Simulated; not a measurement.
# CH6AlNSi: one molecule under many settings, part 2 of 2

Gaussian basis; the settings change from run to run.

**9. r2SCAN50/ANO-RCC-VTZP**

Options: charge +1, multiplicity 2, coordinates scaled by 1.25.

Input file in.yaml:

```yaml
crystal:
  periodic: [false, false, false]
  atoms:
    - {symbol: Al, position_ang: [-1.940724, 0.964701, -0.880388]}
    - {symbol: C, position_ang: [-0.118451, -0.577801, -0.603066]}
    - {symbol: N, position_ang: [0.148890, -1.480329, 1.034238]}
    - {symbol: Si, position_ang: [1.549545, 0.146967, 0.848555]}
    - {symbol: H, position_ang: [-2.159547, 1.829169, -2.656323]}
    - {symbol: H, position_ang: [-3.039466, 1.497692, 0.681204]}
    - {symbol: H, position_ang: [0.464214, -1.149453, -1.701248]}
    - {symbol: H, position_ang: [0.545816, -2.672889, 0.893741]}
    - {symbol: H, position_ang: [1.351497, 1.549467, 2.033906]}
    - {symbol: H, position_ang: [3.301974, -0.171525, 0.353008]}
basis:
  gaussian: {orbitals: ANO-RCC-VTZP}
total_charge: 1
magnetization: {spin_polarized: true, initial_magnetization: 1}
hamiltonian: {xc: {name: r2SCAN50}}
output: {forces: true}
```

Launch:

```console
dft run in.yaml --threads 2 --pin off --events-out ev --progress --plain --max-ram 4352MiB
```

The log of the run:

```text
Functional definition: r2SCAN50
  name "r2SCAN50"
  cite "Bursch, Neugebauer, Ehlert & Grimme, J. Chem. Phys. 156, 134105 (2022) doi:10.1063/5.0086040"
  cite "Furness, Kaplan, Ning, Perdew & Sun, J. Phys. Chem. Lett. 11, 8208 (2020) doi:10.1021/acs.jpclett.0c02405"
  cite "Furness, Kaplan, Ning, Perdew & Sun, J. Phys. Chem. Lett. 11, 9248 (2020) doi:10.1021/acs.jpclett.0c03077"
  parent r2scan
  parameter a = 0.5
  parameter k0 = 0.174
  parameter k1 = 0.065
  parameter a1 = 4.9479
  exchange = (1 - a)*r2scan_x(k0 = k0, k1 = k1, a1 = a1) + a*exact_x
  correlation = r2scan_c
1699 factors; their error is unknown
mean field evaluation 1: about -17086.8090 eV, gradient 5.6e1 eV
mean field evaluation 2: about -16890.2834 eV, gradient 1.3e2 eV
mean field evaluation 4: about -17102.1499 eV, gradient 2.8e1 eV
mean field evaluation 8: about -17107.4219 eV, gradient 1.2e0 eV
mean field evaluation 16: about -17107.6439 eV, gradient 2.5e-2 eV
mean field evaluation 32: about -17107.6440 eV, gradient 1.8e-4 eV
mean field -17107.64398202 eV, -628.6943203616 hartree, gradient 3.1e-5 eV, S^2 0.828810; 6 other end points of the search recorded, 0 dependent functions left out
the calculation of the forces begins
reference -17107.64399677 eV, -628.6943209038 hartree; 23, 22 occupied and 189, 190 virtual orbitals, 1699 factors
Total energy: -17107.64399677 eV, -628.6943209038 hartree
Relativity: scalar
Atom 0 at    -1.940724     0.964701    -0.880388 Å, force    -0.608128     0.962046     0.043193 eV/Å
Atom 1 at    -0.118451    -0.577801    -0.603066 Å, force     2.782666    -1.279767     1.009409 eV/Å
Atom 2 at     0.148890    -1.480329     1.034238 Å, force     2.769658    -0.650237    -4.390191 eV/Å
Atom 3 at     1.549545     0.146967     0.848555 Å, force    -0.656495    -0.935786    -0.065550 eV/Å
Atom 4 at    -2.159547     1.829169    -2.656323 Å, force     0.527231    -1.497549     2.611154 eV/Å
Atom 5 at    -3.039466     1.497692     0.681204 Å, force     1.804027    -0.993547    -2.254511 eV/Å
Atom 6 at     0.464214    -1.149453    -1.701248 Å, force    -2.130383     1.535108     4.028482 eV/Å
Atom 7 at     0.545816    -2.672889     0.893741 Å, force    -1.441488     5.072491     0.255878 eV/Å
Atom 8 at     1.351497     1.549467     2.033906 Å, force     0.189223    -2.696250    -2.252874 eV/Å
Atom 9 at     3.301974    -0.171525     0.353008 Å, force    -3.236312     0.483490     1.015008 eV/Å
Dipole moment:     0.509249    -0.124937    -0.068271 e Å
```

It took 88 s on 2 threads of Arm Neoverse V2, shared host; peak memory 1.2 GiB.

Largest force 5.280 eV/Å, ⟨S²⟩ 0.829.

**10. r2SCANh/pcseg-2**

Set apart from the defaults: unrestricted orbitals, D3(BJ) with three-body dispersion, relativity set to none.

Input file in.yaml:

```yaml
crystal:
  periodic: [false, false, false]
  atoms:
    - {symbol: Al, position_ang: [-1.552579, 0.771761, -0.704310]}
    - {symbol: C, position_ang: [-0.094761, -0.462241, -0.482453]}
    - {symbol: N, position_ang: [0.119112, -1.184263, 0.827390]}
    - {symbol: Si, position_ang: [1.239636, 0.117574, 0.678844]}
    - {symbol: H, position_ang: [-1.727638, 1.463335, -2.125059]}
    - {symbol: H, position_ang: [-2.431573, 1.198154, 0.544963]}
    - {symbol: H, position_ang: [0.371371, -0.919562, -1.360999]}
    - {symbol: H, position_ang: [0.436653, -2.138311, 0.714993]}
    - {symbol: H, position_ang: [1.081197, 1.239574, 1.627125]}
    - {symbol: H, position_ang: [2.641579, -0.137220, 0.282406]}
basis:
  gaussian: {orbitals: pcseg-2}
magnetization: {spin_polarized: true, initial_magnetization: 0}
hamiltonian: {xc: {name: r2SCANh}, dispersion: d3bjatm, pseudopotentials: {relativity: none}}
```

Same command.

The log of the run:

```text
Functional definition: r2SCANh
  name "r2SCANh"
  cite "Bursch, Neugebauer, Ehlert & Grimme, J. Chem. Phys. 156, 134105 (2022) doi:10.1063/5.0086040"
  cite "Furness, Kaplan, Ning, Perdew & Sun, J. Phys. Chem. Lett. 11, 8208 (2020) doi:10.1021/acs.jpclett.0c02405"
  cite "Furness, Kaplan, Ning, Perdew & Sun, J. Phys. Chem. Lett. 11, 9248 (2020) doi:10.1021/acs.jpclett.0c03077"
  parent r2scan
  parameter a = 0.1
  parameter k0 = 0.174
  parameter k1 = 0.065
  parameter a1 = 4.9479
  exchange = (1 - a)*r2scan_x(k0 = k0, k1 = k1, a1 = a1) + a*exact_x
  correlation = r2scan_c
1142 factors; their error is unknown
mean field evaluation 1: about -17084.8158 eV, gradient 5.0e1 eV
mean field evaluation 2: about -17010.7477 eV, gradient 1.1e2 eV
mean field evaluation 4: about -17095.5112 eV, gradient 1.2e1 eV
mean field evaluation 8: about -17096.1823 eV, gradient 1.3e-1 eV
mean field evaluation 16: about -17096.1728 eV, gradient 2.8e-4 eV
mean field -17096.17281835 eV, -628.2727628722 hartree, gradient 5.7e-5 eV, S^2 0.000000; 0 other end points of the search recorded, 0 dependent functions left out
reference -17096.17283966 eV, -628.2727636553 hartree; 23, 23 occupied and 189, 189 virtual orbitals, 1142 factors
Total energy: -17096.23526175 eV, -628.2750576249 hartree
```

Wall time 13 s (2 threads of Arm Neoverse V2, shared host); peak memory 0.67 GiB.

⟨S²⟩ 0.000.

**11. The runs in one table**

```tsv
level	charge	multiplicity	geometry	functions	energy (eV)	time
r2SCAN50/def2-mTZVP	0	1	shaken	100	-17091.883	7.5 s
CAM-B3LYP/aug-cc-pVTZ	-1	2	relaxed	330	-17098.218	3.8 min
revPBE/def2-SVPD	0	1	relaxed	136	-17087.553	4.8 s
SPW92/pcseg-2	0	1	scaled	212	-17013.972	17 s
PBE0/x2c-TZVPPall	0	1	relaxed	230	-17119.548	2.6 s
CAM-B3LYP/6-31++G**	0	1	relaxed	120	-17095.823	2.1 s
B97M-V/aug-cc-pVTZ	-1	2	shaken	330	-17095.674	3.4 min
r2SCAN50/ANO-RCC-VTZP	1	2	scaled	212	-17107.644	88 s
r2SCANh/pcseg-2	0	1	relaxed	212	-17096.235	13 s
```

**12. Results**

This closing draws on all 2 parts.

| quantity | value |
| --- | --- |
| runs | 9 |
| quickest | CAM-B3LYP/6-31++G**, 2.1 s |
| slowest | CAM-B3LYP/aug-cc-pVTZ, 3.8 min |
| spread of total energies, same state and geometry | 32.0 eV |

CAM-B3LYP/aug-cc-pVTZ took 109 times as long as CAM-B3LYP/6-31++G**. The jobs differ in tasks and options as well as level. Total energies at one charge and spin differ by 32 eV between levels, so only differences within one level mean anything. Some of these runs are scalar-relativistic and others not, which shifts the totals of all-electron atoms past neon by eV; core potentials, where a basis has them, take the core out of the total altogether. At the PBE0-D4/def2-TZVP geometry and in the same state, runs without warnings or point charges leave forces up to 1.22 eV/Å (revPBE/def2-SVPD), against 3.1 eV/Å where the atoms were moved.
